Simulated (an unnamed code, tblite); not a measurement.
**C₄₂H₄₂Si₂: spin-state energies by level**

Aim: set other spin states of C₄₂H₄₂Si₂ against its singlet, on many levels of theory.

Program: unnamed code, Gaussian basis. Level of theory: as each input shows. These are calculated values, not measurements.

The runs, in order: triplet, at the geometry of the singlet (GFN1-xTB, GFN2-xTB, PBE0-D4/def2-SVP, PBE-D4/def2-SVP); the singlet's energies come from earlier runs.

1 further run of the same task is left out (set aside as unsound or not needed).

### 1 The structure

The geometry is that of the singlet, from an earlier relaxation (PBE-D4/def2-SVP).

SMILES `C[Si](C)(C)C#C/C=C/c1ccc(/C=C/c2ccc(/C=C/c3ccc(/C=C/c4ccc(C#C[Si](C)(C)C)cc4)cc3)cc2)cc1`, 86 atoms, charge 0, spin multiplicity 1.

Bond lengths: C1–Si2 1.892 Å, C1–H45 1.109 Å, C1–H46 1.109 Å, C1–H47 1.110 Å, Si2–C3 1.891 Å, Si2–C4 1.891 Å, Si2–C5 1.846 Å, C3–H48 1.109 Å, C3–H49 1.109 Å, C3–H50 1.110 Å, C4–H51 1.110 Å, C4–H52 1.109 Å, C4–H53 1.109 Å, C5–C6 1.239 Å, C6–C7 1.411 Å, C7–C8 1.370 Å, C7–H54 1.106 Å, C8–C9 1.455 Å and more. Angles: Si2–C1–H45 110.9°, Si2–C1–H46 111.0°, Si2–C1–H47 110.6°, H45–C1–H46 107.9°, H45–C1–H47 108.1°, H46–C1–H47 108.2°, C1–Si2–C3 110.4°, C1–Si2–C4 110.3°, C1–Si2–C5 108.4°, C3–Si2–C4 110.5°, C3–Si2–C5 108.6°, C4–Si2–C5 108.6°, Si2–C3–H48 110.9°, Si2–C3–H49 111.0°, Si2–C3–H50 110.7°, H48–C3–H49 107.9°, H48–C3–H50 108.1°, H49–C3–H50 108.1° and more.

### 2 Triplet at the fixed geometry, GFN1-xTB

Tight binding, by tblite at 300 K electronic temperature and without a spin-polarisation term:

```python
tblite.interface.Calculator('GFN1-xTB', numbers, positions, charge=0, uhf=2).singlepoint()
```

Energy -3125.9679 eV.

### 3 Triplet at the fixed geometry, GFN2-xTB

Tight binding, by tblite at 300 K electronic temperature and without a spin-polarisation term:

```python
tblite.interface.Calculator('GFN2-xTB', numbers, positions, charge=0, uhf=2).singlepoint()
```

Energy -3115.1084 eV.

### 4 Triplet at the fixed geometry, PBE0-D4/def2-SVP

Contents of in.yaml:

```yaml
crystal:
  periodic: [false, false, false]
  atoms:
    - {symbol: C, position_ang: [-17.689133, -2.422164, -0.984003]}
    - {symbol: Si, position_ang: [-17.202147, -1.039907, 0.212242]}
    - {symbol: C, position_ang: [-18.023029, -1.306363, 1.894583]}
    - {symbol: C, position_ang: [-17.684137, 0.644122, -0.500072]}
    - {symbol: C, position_ang: [-15.370564, -1.081828, 0.436008]}
    - {symbol: C, position_ang: [-14.138171, -1.118313, 0.560830]}
    - {symbol: C, position_ang: [-12.738164, -1.179569, 0.727569]}
    - {symbol: C, position_ang: [-11.840605, -0.515495, -0.066174]}
    - {symbol: C, position_ang: [-10.389822, -0.541040, 0.047486]}
    - {symbol: C, position_ang: [-9.690042, -1.291420, 1.027830]}
    - {symbol: C, position_ang: [-8.299180, -1.276582, 1.084439]}
    - {symbol: C, position_ang: [-7.519894, -0.517431, 0.169848]}
    - {symbol: C, position_ang: [-6.068151, -0.546993, 0.279203]}
    - {symbol: C, position_ang: [-5.173540, 0.096530, -0.527216]}
    - {symbol: C, position_ang: [-3.721872, 0.069382, -0.422859]}
    - {symbol: C, position_ang: [-3.016180, -0.633459, 0.588064]}
    - {symbol: C, position_ang: [-1.624896, -0.621239, 0.633438]}
    - {symbol: C, position_ang: [-0.849107, 0.089809, -0.321622]}
    - {symbol: C, position_ang: [0.602901, 0.064632, -0.219155]}
    - {symbol: C, position_ang: [1.493181, 0.683129, -1.050016]}
    - {symbol: C, position_ang: [2.944804, 0.667846, -0.946650]}
    - {symbol: C, position_ang: [3.654678, -0.019309, 0.076634]}
    - {symbol: C, position_ang: [5.042950, 0.002917, 0.136554]}
    - {symbol: C, position_ang: [5.815811, 0.713365, -0.822875]}
    - {symbol: C, position_ang: [7.270239, 0.777844, -0.798813]}
    - {symbol: C, position_ang: [8.103888, 0.196192, 0.111908]}
    - {symbol: C, position_ang: [9.559353, 0.276656, 0.140145]}
    - {symbol: C, position_ang: [10.323773, 0.991217, -0.819778]}
    - {symbol: C, position_ang: [11.712111, 1.050650, -0.741355]}
    - {symbol: C, position_ang: [12.413177, 0.394760, 0.307234]}
    - {symbol: C, position_ang: [13.831850, 0.470029, 0.394178]}
    - {symbol: C, position_ang: [15.063188, 0.548817, 0.479073]}
    - {symbol: Si, position_ang: [16.898955, 0.690720, 0.621178]}
    - {symbol: C, position_ang: [17.520104, -0.681631, 1.763357]}
    - {symbol: C, position_ang: [17.654291, 0.512140, -1.102765]}
    - {symbol: C, position_ang: [17.309099, 2.388751, 1.345760]}
    - {symbol: C, position_ang: [11.658112, -0.327810, 1.266317]}
    - {symbol: C, position_ang: [10.267505, -0.380888, 1.178683]}
    - {symbol: C, position_ang: [5.108608, 1.394356, -1.845302]}
    - {symbol: C, position_ang: [3.715759, 1.372213, -1.905524]}
    - {symbol: C, position_ang: [-1.555139, 0.793807, -1.331642]}
    - {symbol: C, position_ang: [-2.946190, 0.782408, -1.376425]}
    - {symbol: C, position_ang: [-8.221032, 0.234000, -0.809475]}
    - {symbol: C, position_ang: [-9.611916, 0.220156, -0.865771]}
    - {symbol: H, position_ang: [-17.194484, -2.287264, -1.967225]}
    - {symbol: H, position_ang: [-17.392635, -3.413697, -0.585983]}
    - {symbol: H, position_ang: [-18.786975, -2.429329, -1.147416]}
    - {symbol: H, position_ang: [-17.725663, -2.281657, 2.330692]}
    - {symbol: H, position_ang: [-17.731127, -0.509968, 2.609063]}
    - {symbol: H, position_ang: [-19.128649, -1.294790, 1.797752]}
    - {symbol: H, position_ang: [-18.781403, 0.703750, -0.656464]}
    - {symbol: H, position_ang: [-17.187148, 0.817930, -1.476044]}
    - {symbol: H, position_ang: [-17.388173, 1.464433, 0.184877]}
    - {symbol: H, position_ang: [-12.371091, -1.809352, 1.558792]}
    - {symbol: H, position_ang: [-12.247659, 0.104960, -0.882764]}
    - {symbol: H, position_ang: [-10.248397, -1.897665, 1.757255]}
    - {symbol: H, position_ang: [-7.781168, -1.869127, 1.855959]}
    - {symbol: H, position_ang: [-5.680928, -1.165249, 1.107225]}
    - {symbol: H, position_ang: [-5.562202, 0.709006, -1.358784]}
    - {symbol: H, position_ang: [-3.570924, -1.196364, 1.353641]}
    - {symbol: H, position_ang: [-1.103740, -1.176427, 1.429711]}
    - {symbol: H, position_ang: [0.994174, -0.523797, 0.628499]}
    - {symbol: H, position_ang: [1.100226, 1.266843, -1.900122]}
    - {symbol: H, position_ang: [3.098824, -0.581785, 0.841524]}
    - {symbol: H, position_ang: [5.548489, -0.541661, 0.947944]}
    - {symbol: H, position_ang: [7.715547, 1.374398, -1.613400]}
    - {symbol: H, position_ang: [7.660555, -0.399568, 0.928073]}
    - {symbol: H, position_ang: [9.816099, 1.513801, -1.643979]}
    - {symbol: H, position_ang: [12.285755, 1.611683, -1.493447]}
    - {symbol: H, position_ang: [17.267690, -1.681604, 1.355895]}
    - {symbol: H, position_ang: [18.622184, -0.625079, 1.881159]}
    - {symbol: H, position_ang: [17.061544, -0.597167, 2.769551]}
    - {symbol: H, position_ang: [17.274516, 1.299300, -1.785349]}
    - {symbol: H, position_ang: [18.759670, 0.600471, -1.056431]}
    - {symbol: H, position_ang: [17.405280, -0.473323, -1.545876]}
    - {symbol: H, position_ang: [18.406759, 2.516094, 1.449732]}
    - {symbol: H, position_ang: [16.850442, 2.513290, 2.347568]}
    - {symbol: H, position_ang: [16.927903, 3.199944, 0.692899]}
    - {symbol: H, position_ang: [12.184614, -0.843247, 2.082528]}
    - {symbol: H, position_ang: [9.698138, -0.944355, 1.934961]}
    - {symbol: H, position_ang: [5.678428, 1.953745, -2.604164]}
    - {symbol: H, position_ang: [3.196032, 1.913089, -2.712259]}
    - {symbol: H, position_ang: [-1.000864, 1.360180, -2.094828]}
    - {symbol: H, position_ang: [-3.467535, 1.339440, -2.171259]}
    - {symbol: H, position_ang: [-7.663294, 0.842103, -1.537697]}
    - {symbol: H, position_ang: [-10.130166, 0.812980, -1.636887]}
basis:
  gaussian: {orbitals: def2-SVP, fitting: {mean_field: def2-universal-jkfit}}
magnetization: {spin_polarized: true, initial_magnetization: 2}
hamiltonian: {xc: pbe0, dispersion: d4}
scf: {omitted_lower_state_checks: [starts]}
output: {orbitals: {seedname: orbitals}}
```

Started as:

```console
> dft run in.yaml --threads 4 --pin off --events-out ev --progress --plain --max-ram 66560MiB --backend cuda --devices 0, --max-vram 37GiB
```

What it wrote:

```text
Functional definition: PBE0
  name "PBE0"
  cite "Adamo & Barone, J. Chem. Phys. 110, 6158 (1999) doi:10.1063/1.478522"
  cite "Perdew, Burke & Ernzerhof, Phys. Rev. Lett. 77, 3865 (1996) doi:10.1103/PhysRevLett.77.3865"
  parent pbe
  parameter a = 0.25
  parameter kappa = 0.804
  parameter beta = 0.06672455060314922
  exchange = (1 - a)*pbe_x(kappa = kappa, mu = beta*pi^2/3) + a*exact_x
  correlation = pbe_c(beta = beta)
these checks for a lower state are left out or cut short: starts
4162 factors; integrals over basis functions are off by at most 2.5e-1 eV
mean field evaluation 1: about -59850.8191 eV, gradient 9.2e1 eV
mean field evaluation 2: about -59855.8592 eV, gradient 8.6e1 eV
mean field evaluation 4: about -59894.3651 eV, gradient 1.0e1 eV
mean field evaluation 8: about -59895.2968 eV, gradient 8.1e-1 eV
mean field evaluation 16: about -59895.3182 eV, gradient 2.0e-2 eV
mean field evaluation 32: about -59895.3182 eV, gradient 1.1e-4 eV
mean field -59895.31823177 eV, -2201.1123465126 hartree, gradient 2.4e-6 eV, S^2 2.061633; 0 other end points of the search recorded, 0 dependent functions left out
reference -59895.31834263 eV, -2201.1123505867 hartree; 162, 160 occupied and 672, 674 virtual orbitals, 4162 factors
Total energy: -59897.83781814 eV, -2201.2049396040 hartree
Checks for a lower state left out: starts
```

Run time: 45 s. Hardware: 1 × H100 (card shared with other runs) with 4 threads of AMD EPYC 7R13, shared host; peak host memory 1.7 GiB.

From the report: HOMO -3.65 eV, LUMO -4.33 eV (over both spins; with the spin held, an empty level of the minority spin lies below the top filled one); ⟨S²⟩ 2.062 (pure: 2.00).

### 5 Triplet at the fixed geometry, PBE-D4/def2-SVP

start.molden holds the orbitals of an earlier run on this state, given as this run's starting guess.

in.yaml: that of step 4 with these lines changed.

```diff
@@ -90,5 +90,5 @@
 basis:
-  gaussian: {orbitals: def2-SVP, fitting: {mean_field: def2-universal-jkfit}}
+  gaussian: {orbitals: def2-SVP, fitting: {mean_field: def2-universal-jkfit}, initial_orbitals: start.molden}
 magnetization: {spin_polarized: true, initial_magnetization: 2}
-hamiltonian: {xc: pbe0, dispersion: d4}
+hamiltonian: {xc: pbe, dispersion: d4}
 scf: {omitted_lower_state_checks: [starts]}
```

Launched as before.

What it wrote:

```text
Functional definition: PBE
  name "PBE"
  cite "Perdew, Burke & Ernzerhof, Phys. Rev. Lett. 77, 3865 (1996) doi:10.1103/PhysRevLett.77.3865"
  parent pbe
  parameter kappa = 0.804
  parameter beta = 0.06672455060314922
  exchange = pbe_x(kappa = kappa, mu = beta*pi^2/3)
  correlation = pbe_c(beta = beta)
these checks for a lower state are left out or cut short: starts
4162 factors; integrals over basis functions are off by at most 2.5e-1 eV
mean field evaluation 1: about -59888.5787 eV, gradient 1.2e1 eV
mean field evaluation 2: about -59889.2000 eV, gradient 8.1e-1 eV
mean field evaluation 4: about -59889.2082 eV, gradient 2.1e-1 eV
mean field evaluation 8: about -59889.2093 eV, gradient 2.3e-5 eV
mean field -59889.20930330 eV, -2200.8878475322 hartree, gradient 7.9e-6 eV, S^2 2.006304; 0 other end points of the search recorded, 0 dependent functions left out
reference -59889.20944367 eV, -2200.8878526909 hartree; 162, 160 occupied and 672, 674 virtual orbitals, 4162 factors
Total energy: -59892.13957230 eV, -2200.9955329317 hartree
Checks for a lower state left out: starts
```

Run time: 15 s. Hardware: 1 × H100 (card shared with other runs) with 4 threads of AMD EPYC 7R13, shared host; peak host memory 1.6 GiB.

HOMO -3.23 eV, LUMO -4.59 eV (over both spins; with the spin held, an empty level of the minority spin lies below the top filled one); ⟨S²⟩ 2.006 (pure: 2.00).

### 6 Triplet less singlet, vertical

The singlet's energies are those of its earlier runs, whose logs aren't repeated here.

```tsv
level	triplet less singlet, vertical (kJ/mol)	time
GFN1-xTB	+162.0	-
GFN2-xTB	+163.5	-
PBE-D4/def2-SVP	+144.2	25 s
PBE0-D4/def2-SVP	+180.3	57 s
```

Times add the two runs. Tight binding without a spin term can't rank spin states.

### 7 What came out

| quantity | value |
| --- | --- |
| triplet less singlet, vertical, functionals in def2-SVP | +144.2 (PBE-D4) to +180.3 kJ/mol (PBE0-D4) |

In words: All functionals put the triplet above the singlet, over a spread of 36.1 kJ/mol. The checks for a lower triplet were left out, so another state of that spin may lie lower. These are electronic energies, without zero-point motion, entropy or surroundings.
